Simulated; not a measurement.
# C3H8Ge: one molecule under many settings, part 2 of 2

Gaussian basis; the settings change from run to run. Earlier steps stand in the parts before.

## (7) B2PLYP/def2-TZVPD

This run has atoms shaken by 0.08 Å, a point charge of 0.50 e beside it.

File in.yaml:

```yaml
crystal:
  periodic: [false, false, false]
  atoms:
    - {symbol: C, position_ang: [-1.940027, 0.776316, 0.790990]}
    - {symbol: C, position_ang: [-0.407805, 0.571937, 0.086943]}
    - {symbol: C, position_ang: [0.099863, -0.513248, 0.150579]}
    - {symbol: Ge, position_ang: [1.905762, -0.703141, -0.864682]}
    - {symbol: H, position_ang: [-2.663391, 0.916754, 0.013785]}
    - {symbol: H, position_ang: [-1.885829, 1.453228, 1.484312]}
    - {symbol: H, position_ang: [-2.081807, -0.202574, 1.328372]}
    - {symbol: H, position_ang: [-0.286144, 1.350198, -0.452856]}
    - {symbol: H, position_ang: [-0.152599, -1.338422, 0.572951]}
    - {symbol: H, position_ang: [3.131715, -1.137852, 0.267583]}
    - {symbol: H, position_ang: [2.388089, 0.460244, -1.484221]}
    - {symbol: H, position_ang: [1.789199, -1.864027, -1.927879]}
basis:
  gaussian: {orbitals: def2-TZVPD, point_charges: [{charge: 0.50, position_ang: [6.890, -0.815, 0.053]}]}
hamiltonian: {xc: {name: B2PLYP}}
```

Command:

```
$ dft run in.yaml --threads 4 --pin off --events-out ev --progress --plain --max-ram 10444MiB
```

Log, cut to the lines that bear on the results:

```text
Functional definition: B2PLYP
  name "B2PLYP"
  cite "Grimme, J. Chem. Phys. 124, 034108 (2006) doi:10.1063/1.2148954"
  cite "Becke, Phys. Rev. A 38, 3098 (1988) doi:10.1103/PhysRevA.38.3098"
  cite "Lee, Yang & Parr, Phys. Rev. B 37, 785 (1988) doi:10.1103/PhysRevB.37.785"
[...]
1650 factors; integrals over basis functions are off by at most 1.2e-3 eV
[...]
mean field -59737.33716829 eV, -2195.3066495131 hartree, gradient 5.3e-6 eV, S^2 0.000000; 0 other end points of the search recorded, 0 dependent functions left out
12 core orbitals not correlated: weight in the atoms' cores, before any rotation towards them, 1.000 or more for the frozen orbitals, at most 0.000 for the correlated occupied ones
reference -59737.33736754 eV, -2195.3066568354 hartree; 17, 17 occupied and 208, 208 virtual orbitals, 1650 factors
second order -24.72186702 eV of doubles, -0.00000000 eV of singles
Total energy: -59744.01227163 eV, -2195.5519550365 hartree
```

Run time: 7 s. Hardware: 4 threads of Arm Neoverse V1, shared host; peak memory 0.73 GiB.

## (8) r2SCANh/def2-mTZVP

Options: charge +1, multiplicity 2, atoms shaken by 0.15 Å, a point charge of 1.00 e beside it, D3(BJ) dispersion.

File in.yaml:

```yaml
crystal:
  periodic: [false, false, false]
  atoms:
    - {symbol: C, position_ang: [-1.828531, 0.752127, 0.783011]}
    - {symbol: C, position_ang: [-0.515440, 0.297508, -0.090490]}
    - {symbol: C, position_ang: [0.280506, -0.655616, -0.028760]}
    - {symbol: Ge, position_ang: [1.866597, -0.756041, -0.666523]}
    - {symbol: H, position_ang: [-2.637863, 0.882168, 0.332653]}
    - {symbol: H, position_ang: [-1.476722, 1.761672, 1.449159]}
    - {symbol: H, position_ang: [-2.130707, -0.160334, 1.399395]}
    - {symbol: H, position_ang: [-0.057163, 1.456024, -0.689403]}
    - {symbol: H, position_ang: [-0.286054, -1.474847, 0.826654]}
    - {symbol: H, position_ang: [2.754514, -1.215551, 0.173733]}
    - {symbol: H, position_ang: [2.156405, 0.576324, -1.500741]}
    - {symbol: H, position_ang: [1.884655, -1.927334, -1.930784]}
basis:
  gaussian: {orbitals: def2-mTZVP, point_charges: [{charge: 1.00, position_ang: [7.495, 0.723, -0.629]}]}
total_charge: 1
magnetization: {spin_polarized: true, initial_magnetization: 1}
hamiltonian: {xc: {name: r2SCANh}, dispersion: d3bj}
output: {forces: true}
```

Launched as before.

Log, cut to the lines that bear on the results:

```text
Warning: the engine holds no damping parameters fitted to this dispersion correction and functional, so the run takes those fitted to r2scanh beside the three-body term, which d3bj leaves out (hamiltonian.dispersion, under Limitations)
Functional definition: r2SCANh
  name "r2SCANh"
  cite "Bursch, Neugebauer, Ehlert & Grimme, J. Chem. Phys. 156, 134105 (2022) doi:10.1063/5.0086040"
  cite "Furness, Kaplan, Ning, Perdew & Sun, J. Phys. Chem. Lett. 11, 8208 (2020) doi:10.1021/acs.jpclett.0c02405"
  cite "Furness, Kaplan, Ning, Perdew & Sun, J. Phys. Chem. Lett. 11, 9248 (2020) doi:10.1021/acs.jpclett.0c03077"
  parent r2scan
[...]
1156 factors; integrals over basis functions are off by at most 9.3e-4 eV
[...]
mean field -59740.45507593 eV, -2195.4212305054 hartree, gradient 1.2e-5 eV, S^2 0.766784; 3 other end points of the search recorded, 0 dependent functions left out
[...]
reference -59740.45509000 eV, -2195.4212310227 hartree; 29, 28 occupied and 88, 89 virtual orbitals, 1156 factors
[...]
Atom 1 at    -0.515440     0.297508    -0.090490 Å, force    -6.748999    13.659690    -0.791973 eV/Å
Atom 2 at     0.280506    -0.655616    -0.028760 Å, force    -2.427930    -9.083128     5.642509 eV/Å
Atom 3 at     1.866597    -0.756041    -0.666523 Å, force     0.944281     1.894973    -7.578292 eV/Å
Atom 4 at    -2.637863     0.882168     0.332653 Å, force    -6.718443     2.153979    -4.852631 eV/Å
Atom 5 at    -1.476722     1.761672     1.449159 Å, force    -1.033008    -2.880280    -1.863559 eV/Å
Atom 6 at    -2.130707    -0.160334     1.399395 Å, force     0.873785     1.266531    -0.036471 eV/Å
Atom 7 at    -0.057163     1.456024    -0.689403 Å, force    -1.491030    -3.585058     1.389172 eV/Å
Atom 8 at    -0.286054    -1.474847     0.826654 Å, force     2.341229     1.592455    -2.424812 eV/Å
Atom 9 at     2.754514    -1.215551     0.173733 Å, force     4.484088    -2.337209     4.041502 eV/Å
Atom 10 at     2.156405     0.576324    -1.500741 Å, force    -0.034644    -0.913237     0.640845 eV/Å
Atom 11 at     1.884655    -1.927334    -1.930784 Å, force    -0.149242     0.728010     0.856819 eV/Å
Dipole moment:    -0.678354     0.102626     0.244148 e Å
```

It took 11 s on 4 threads of Arm Neoverse V1, shared host.

Largest force 15.257 eV/Å, ⟨S²⟩ 0.767.

## (9) PBE0-DH/def2-SVPD

Set apart from the defaults: coordinates scaled by 0.92, density fitting with def2-universal-jkfit, the search for lower states set to light.

File in.yaml:

```yaml
crystal:
  periodic: [false, false, false]
  atoms:
    - {symbol: C, position_ang: [-1.678724, 0.688802, 0.693353]}
    - {symbol: C, position_ang: [-0.468055, 0.503524, 0.076843]}
    - {symbol: C, position_ang: [0.188718, -0.528889, 0.100972]}
    - {symbol: Ge, position_ang: [1.754790, -0.702177, -0.722950]}
    - {symbol: H, position_ang: [-2.387970, 0.935985, 0.022357]}
    - {symbol: H, position_ang: [-1.631790, 1.448009, 1.353473]}
    - {symbol: H, position_ang: [-1.975566, -0.137745, 1.179911]}
    - {symbol: H, position_ang: [-0.114519, 1.294690, -0.428298]}
    - {symbol: H, position_ang: [-0.172644, -1.313910, 0.608317]}
    - {symbol: H, position_ang: [2.782426, -1.014125, 0.201424]}
    - {symbol: H, position_ang: [2.064016, 0.517929, -1.370568]}
    - {symbol: H, position_ang: [1.710250, -1.742969, -1.683463]}
basis:
  gaussian: {orbitals: def2-SVPD, fitting: {mean_field: def2-universal-jkfit}}
hamiltonian: {xc: {name: PBE0-DH}}
scf: {lower_state_search: light}
output: {forces: true}
```

Launched as before.

Log, cut to the lines that bear on the results:

```text
Functional definition: PBE0-DH
  name "PBE0-DH"
  cite "Brémond & Adamo, J. Chem. Phys. 135, 024106 (2011) doi:10.1063/1.3604569"
  cite "Perdew, Burke & Ernzerhof, Phys. Rev. Lett. 77, 3865 (1996) doi:10.1103/PhysRevLett.77.3865"
[...]
635 factors; integrals over basis functions are off by at most 2.7e-1 eV
[...]
mean field -59730.42824622 eV, -2195.0527513103 hartree, gradient 3.1e-6 eV, S^2 0.000000; 0 other end points of the search recorded, 0 dependent functions left out
12 core orbitals not correlated: weight in the atoms' cores, before any rotation towards them, 1.000 or more for the frozen orbitals, at most 0.000 for the correlated occupied ones
reference -59730.42826897 eV, -2195.0527521464 hartree; 17, 17 occupied and 133, 133 virtual orbitals, 635 factors
second order -22.34679400 eV of doubles, -0.00000000 eV of singles
[...]
Atom 2 at     0.188718    -0.528889     0.100972 Å, force     3.488499    -4.585642    -0.217631 eV/Å
Atom 3 at     1.754790    -0.702177    -0.722950 Å, force     1.194652    -0.317280    -0.556060 eV/Å
Atom 4 at    -2.387970     0.935985     0.022357 Å, force    -2.919446     1.031650    -2.596117 eV/Å
Atom 5 at    -1.631790     1.448009     1.353473 Å, force     0.060740     3.049877     2.650324 eV/Å
Atom 6 at    -1.975566    -0.137745     1.179911 Å, force    -1.313244    -3.294714     2.013394 eV/Å
Atom 7 at    -0.114519     1.294690    -0.428298 Å, force     1.455258     3.359664    -2.120077 eV/Å
Atom 8 at    -0.172644    -1.313910     0.608317 Å, force    -1.505810    -3.292048     2.122317 eV/Å
Atom 9 at     2.782426    -1.014125     0.201424 Å, force     2.044873    -0.612183     1.748099 eV/Å
Atom 10 at     2.064016     0.517929    -1.370568 Å, force     0.632570     2.355032    -1.270230 eV/Å
Atom 11 at     1.710250    -1.742969    -1.683463 Å, force    -0.021370    -2.015882    -1.882921 eV/Å
Dipole moment:    -0.244025     0.101053     0.099716 e Å
```

Wall time 6 s (4 threads of Arm Neoverse V1, shared host).

Largest force 5.766 eV/Å, dipole 1.36 D.

## (10) PBE0/def2-mTZVPP

Set apart from the defaults: D3(BJ) dispersion, the search for lower states set to light.

File in.yaml:

```yaml
crystal:
  periodic: [false, false, false]
  atoms:
    - {symbol: C, position_ang: [-1.824700, 0.748698, 0.753645]}
    - {symbol: C, position_ang: [-0.508755, 0.547309, 0.083525]}
    - {symbol: C, position_ang: [0.205129, -0.574879, 0.109752]}
    - {symbol: Ge, position_ang: [1.907381, -0.763236, -0.785816]}
    - {symbol: H, position_ang: [-2.595620, 1.017375, 0.024302]}
    - {symbol: H, position_ang: [-1.773685, 1.573923, 1.471167]}
    - {symbol: H, position_ang: [-2.147354, -0.149723, 1.282512]}
    - {symbol: H, position_ang: [-0.124477, 1.407272, -0.465541]}
    - {symbol: H, position_ang: [-0.187656, -1.428163, 0.661214]}
    - {symbol: H, position_ang: [3.024376, -1.102310, 0.218939]}
    - {symbol: H, position_ang: [2.243495, 0.562967, -1.489748]}
    - {symbol: H, position_ang: [1.858967, -1.894532, -1.829851]}
basis:
  gaussian: {orbitals: def2-mTZVPP}
hamiltonian: {xc: {name: PBE0}, dispersion: d3bj}
scf: {lower_state_search: light}
```

Launched as before.

Log:

```text
Functional definition: PBE0
  name "PBE0"
  cite "Adamo & Barone, J. Chem. Phys. 110, 6158 (1999) doi:10.1063/1.478522"
  cite "Perdew, Burke & Ernzerhof, Phys. Rev. Lett. 77, 3865 (1996) doi:10.1103/PhysRevLett.77.3865"
  parent pbe
  parameter a = 0.25
  parameter kappa = 0.804
  parameter beta = 0.06672455060314922
  exchange = (1 - a)*pbe_x(kappa = kappa, mu = beta*pi^2/3) + a*exact_x
  correlation = pbe_c(beta = beta)
1405 factors; their error is unknown
mean field evaluation 1: about -59740.9540 eV, gradient 5.7e1 eV
mean field evaluation 2: about -59736.4544 eV, gradient 6.9e1 eV
mean field evaluation 4: about -59748.4421 eV, gradient 3.6e0 eV
mean field evaluation 8: about -59748.6738 eV, gradient 2.4e-1 eV
mean field -59748.67387834 eV, -2195.7232659232 hartree, gradient 6.4e-5 eV, S^2 0.000000; 0 other end points of the search recorded, 0 dependent functions left out
reference -59748.67390799 eV, -2195.7232670130 hartree; 29, 29 occupied and 104, 104 virtual orbitals, 1405 factors
Total energy: -59748.87214828 eV, -2195.7305522092 hartree
```

Run time: 1.2 s. Hardware: 4 threads of Arm Neoverse V1, shared host.

## (11) The runs in one table

| level | charge | multiplicity | geometry | functions | energy (eV) | time |
| --- | --- | --- | --- | --- | --- | --- |
| r2SCANh/6-31G | 0 | 1 | relaxed | 72 | -59745.660 | 1.8 s |
| PBE/aug-cc-pVTZ | 0 | 1 | relaxed, point charge | 381 | -59748.202 | 6.5 s |
| B2PLYP/aug-cc-pVTZ | 0 | 1 | relaxed | 381 | -59747.708 | 36 s |
| revPBE/def2-SVPD | -1 | 2 | shaken | 162 | -59742.856 | 13 s |
| B2PLYP/def2-SVP | 0 | 3 | relaxed | 114 | -59730.747 | 4.2 s |
| B2PLYP/def2-TZVPD | 0 | 1 | shaken, point charge | 237 | -59744.012 | 7 s |
| r2SCANh/def2-mTZVP | 1 | 2 | shaken, point charge | 117 | -59740.525 | 11 s |
| PBE0-DH/def2-SVPD | 0 | 1 | scaled | 162 | -59733.222 | 6 s |
| PBE0/def2-mTZVPP | 0 | 1 | relaxed | 133 | -59748.872 | 1.2 s |

## (12) What came out

What follows sums up all 2 parts.

| quantity | value |
| --- | --- |
| runs | 9 |
| quickest | PBE0/def2-mTZVPP, 1.2 s |
| slowest | B2PLYP/aug-cc-pVTZ, 36 s |
| spread of total energies, same state and geometry | 3.2 eV |

**Reading.** Run time spans a factor of 29, from PBE0/def2-mTZVPP to B2PLYP/aug-cc-pVTZ. The jobs differ in tasks and options as well as level. The totals spread over 3 eV; they can't be compared across methods or bases. At the PBE0-D4/def2-TZVP geometry and in the same state, the sound runs without point charges leave forces up to 0.43 eV/Å (B2PLYP/aug-cc-pVTZ), against 5.8 eV/Å where the atoms were moved.
